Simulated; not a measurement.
# Br₂FHOSi: trial inputs and their diagnosis

3 inputs were typed for Br₂FHOSi. Each is run as it stands; the log then has to tell whether the result can be used.

Computed with an electronic-structure code, Gaussian basis. Level: the settings change from run to run.

### Step 1. The molecule

The structure was relaxed beforehand with PBE0-D4 in a triple-zeta def2 set.

6 atoms, charge 0, spin multiplicity 1.

Atoms are counted from 1 here; the program's logs count them from 0.

Bond lengths: O1–Si2 1.614 Å, O1–H6 0.960 Å, Si2–F3 1.580 Å, Si2–Br4 2.195 Å, Si2–Br5 2.178 Å. Angles: Si2–O1–H6 118.5°, O1–Si2–F3 111.0°, O1–Si2–Br4 111.3°, O1–Si2–Br5 107.8°, F3–Si2–Br4 106.6°, F3–Si2–Br5 108.1°, Br4–Si2–Br5 112.0°.

### Step 2. Try 1

The input, in.yaml:

```yaml
crystal:
  periodic: [false, false, false]
  atoms:
    - {symbol: O, position_ang: [-0.410982, 0.267210, 1.241342]}
    - {symbol: Si, position_ang: [0.224575, 0.040890, -0.225123]}
    - {symbol: F, position_ang: [1.605330, -0.722339, -0.132222]}
    - {symbol: Br, position_ang: [-1.088434, -1.189644, -1.482303]}
    - {symbol: Br, position_ang: [0.592850, 2.000016, -1.102145]}
    - {symbol: H, position_ang: [-0.360982, 0.267210, 1.291342]}
basis:
  gaussian: {orbitals: pcseg-2, nuclear_model: gaussian}
hamiltonian: {xc: {name: wB97}}
```

Launch:

```
$ dft run in.yaml --threads 4 --pin off --events-out ev --progress --plain --max-ram 10444MiB
```

Output:

```text
Functional definition: wB97
  name "wB97"
  cite "Chai & Head-Gordon, J. Chem. Phys. 128, 084106 (2008) doi:10.1063/1.2834918"
  cite "Becke, J. Chem. Phys. 107, 8554 (1997) doi:10.1063/1.475007"
  parameter omega = 0.4/bohr
  parameter cx1 = 1.13116
  parameter cx2 = -2.74915
  parameter cx3 = 12.0900
  parameter cx4 = -5.71642
  parameter css1 = -2.55352
  parameter css2 = 11.8926
  parameter css3 = -26.9452
  parameter css4 = 17.0927
  parameter cos1 = 3.99051
  parameter cos2 = -17.0066
  parameter cos3 = 1.07292
  parameter cos4 = 8.88211
  # The coefficients of nought are those of the uniform gas.
  exchange = spin_sum(e_x_unif_sr(omega)*poly(b97_u_x, 1, cx1, cx2, cx3, cx4)) + exact_x_lr(omega)
  correlation = spin_sum(e_c_pw_same_spin*poly(b97_u_same, 1, css1, css2, css3, css4))
      + integral(e_c_pw_opposite_spin*poly(b97_u_opposite, 1, cos1, cos2, cos3, cos4))
1357 factors; their error is unknown
338 factors; integrals over basis functions are off by at most 1.0e-4 eV
mean field evaluation 1: about -151621.8756 eV, gradient 1.6e2 eV
mean field evaluation 2: about -151581.5475 eV, gradient 2.1e2 eV
mean field evaluation 4: about -151648.0882 eV, gradient 1.1e1 eV
mean field evaluation 8: about -151648.2502 eV, gradient 8.2e-1 eV
mean field evaluation 16: about -151648.1549 eV, gradient 1.3e-4 eV
mean field -151648.15490920 eV, -5572.9669021019 hartree, gradient 4.1e-5 eV, S^2 0.000000; 0 other end points of the search recorded, 0 dependent functions left out
reference -151648.15489963 eV, -5572.9669017502 hartree; 51, 51 occupied and 143, 143 virtual orbitals, 1357 factors
Total energy: -151648.15489963 eV, -5572.9669017502 hartree
```

Wall time 5.5 s (4 threads of Arm Neoverse V2, shared host); peak memory 0.44 GiB.

**Diagnosis.** It ended without an error, which proves nothing about the input. One atom was put on top of another. The shortest distance is 0.07 Å (O1–H6), against 0.96 Å in the relaxed molecule. Its energy is no property of the relaxed molecule. Cure: restore the atom's position.

### Step 3. Try 2

The input, in.yaml:

```yaml
crystal:
  periodic: [false, false, false]
  atoms:
    - {symbol: O, position_ang: [-0.410982, 0.267210, 1.241342]}
    - {symbol: Si, position_ang: [0.224575, 0.040890, -0.225123]}
    - {symbol: F, position_ang: [1.605330, -0.722339, -0.132222]}
    - {symbol: Br, position_ang: [-1.088434, -1.189644, -1.482303]}
    - {symbol: Br, position_ang: [0.592850, 2.000016, -1.102145]}
    - {symbol: H, position_ang: [-0.881240, -0.460232, 1.654349]}
basis:
  gaussian: {orbitals: aug-pcseg-2, final_grid: {core_spheres: 1, valence_spheres: 1, degree: 5}}
hamiltonian: {xc: {name: PBE}}
accuracy: high
output: {forces: true}
```

Launched as before.

Output, cut to the lines that bear on the results:

```text
Functional definition: PBE
  name "PBE"
  cite "Perdew, Burke & Ernzerhof, Phys. Rev. Lett. 77, 3865 (1996) doi:10.1103/PhysRevLett.77.3865"
  parent pbe
[...]
4288 factors; integrals over basis functions are off by at most 4.8e-9 eV
[...]
mean field -152723.63596246 eV, -5612.4901018218 hartree, gradient 7.6e-8 eV, S^2 0.000000; 0 other end points of the search recorded, 0 dependent functions left out
[...]
reference -152723.63597202 eV, -5612.4901021733 hartree; 51, 51 occupied and 232, 232 virtual orbitals, 4288 factors
Total energy: -152723.63597202 eV, -5612.4901021733 hartree
Atom 0 at    -0.410982     0.267210     1.241342 Å, force    -0.853138    -7.907863    -1.884619 eV/Å
Atom 1 at     0.224575     0.040890    -0.225123 Å, force    -4.490877     1.685322     0.343667 eV/Å
Atom 2 at     1.605330    -0.722339    -0.132222 Å, force    -2.421206     1.400758    -1.788114 eV/Å
Atom 3 at    -1.088434    -1.189644    -1.482303 Å, force     4.258787     1.398282     3.732432 eV/Å
Atom 4 at     0.592850     2.000016    -1.102145 Å, force     0.134001    -4.308755     3.471033 eV/Å
Atom 5 at    -0.881240    -0.460232     1.654349 Å, force     3.372433     7.732255    -3.874399 eV/Å
Dipole moment:    -0.262023    -0.116892     0.073028 e Å
```

Wall time 19 s (4 threads of Arm Neoverse V2, shared host); peak memory 2.1 GiB.

Diagnosis: It ended without an error, which proves nothing about the input. The integration grid is far too coarse. Its energy carries the error of the grid. Fix: drop final_grid and take the default grid.

### Step 4. Try 3

The input, in.yaml:

```yaml
crystal:
  periodic: [false, false, false]
  atoms:
    - {symbol: O, position_ang: [-1.122943, 0.380667, 2.431336]}
    - {symbol: Si, position_ang: [0.644932, -0.092797, 0.007728]}
    - {symbol: F, position_ang: [3.567006, -1.657873, -0.159276]}
    - {symbol: Br, position_ang: [-2.522316, -2.204359, -3.617007]}
    - {symbol: Br, position_ang: [1.007847, 3.969022, -3.083753]}
    - {symbol: H, position_ang: [-2.104312, -1.407604, 3.501345]}
basis:
  gaussian: {orbitals: def2-SVP}
magnetization: {spin_polarized: true, initial_magnetization: 2}
hamiltonian: {xc: {name: wB97}}
output: {forces: true}
```

The command is unchanged.

Output:

```text
Functional definition: wB97
  name "wB97"
  cite "Chai & Head-Gordon, J. Chem. Phys. 128, 084106 (2008) doi:10.1063/1.2834918"
  cite "Becke, J. Chem. Phys. 107, 8554 (1997) doi:10.1063/1.475007"
  parameter omega = 0.4/bohr
  parameter cx1 = 1.13116
  parameter cx2 = -2.74915
  parameter cx3 = 12.0900
  parameter cx4 = -5.71642
  parameter css1 = -2.55352
  parameter css2 = 11.8926
  parameter css3 = -26.9452
  parameter css4 = 17.0927
  parameter cos1 = 3.99051
  parameter cos2 = -17.0066
  parameter cos3 = 1.07292
  parameter cos4 = 8.88211
  # The coefficients of nought are those of the uniform gas.
  exchange = spin_sum(e_x_unif_sr(omega)*poly(b97_u_x, 1, cx1, cx2, cx3, cx4)) + exact_x_lr(omega)
  correlation = spin_sum(e_c_pw_same_spin*poly(b97_u_same, 1, css1, css2, css3, css4))
      + integral(e_c_pw_opposite_spin*poly(b97_u_opposite, 1, cos1, cos2, cos3, cos4))
1235 factors; their error is unknown
339 factors; integrals over basis functions are off by at most 9.4e-5 eV
mean field evaluation 1: about -152690.9333 eV, gradient 6.4e1 eV
mean field evaluation 2: about -152402.0794 eV, gradient 1.6e2 eV
mean field evaluation 4: about -152706.6775 eV, gradient 3.9e1 eV
mean field evaluation 8: about -152715.4548 eV, gradient 4.5e0 eV
mean field evaluation 16: about -152718.6646 eV, gradient 3.7e0 eV
mean field evaluation 32: about -152718.6677 eV, gradient 1.9e-3 eV
mean field evaluation 64: about -152395.8069 eV, gradient 1.2e2 eV
Error: SIGTERM received: run cancelled behind 92 evaluations of the mean field
```

Run time: 91 s. Hardware: 4 threads of Arm Neoverse V2, shared host.

Diagnosis: Time ran out. The geometry is stretched to more than twice its size. The shortest distance is 2.30 Å (O1–H6), against 0.96 Å in the relaxed molecule. It also asks for charge 0 and multiplicity 3, another species or state than the molecule above. Its coordinates are also moved off the relaxed structure. Fix: use the relaxed coordinates, and set charge and spin to those of the species named.

### Step 5. Summary

| try | level | ended | cause | time |
| --- | --- | --- | --- | --- |
| 1 | wB97/pcseg-2 | converged | one atom was put on top of another | 5.5 s |
| 2 | PBE/aug-pcseg-2 | converged | the integration grid is far too coarse | 19 s |
| 3 | wB97/def2-SVP | timeout | the geometry is stretched to more than twice its size | 91 s |

In words: 2 converged, 1 timeout. The dangerous case is the input that converges on a wrong geometry, charge, spin, basis or grid: often only a look at the input shows it.
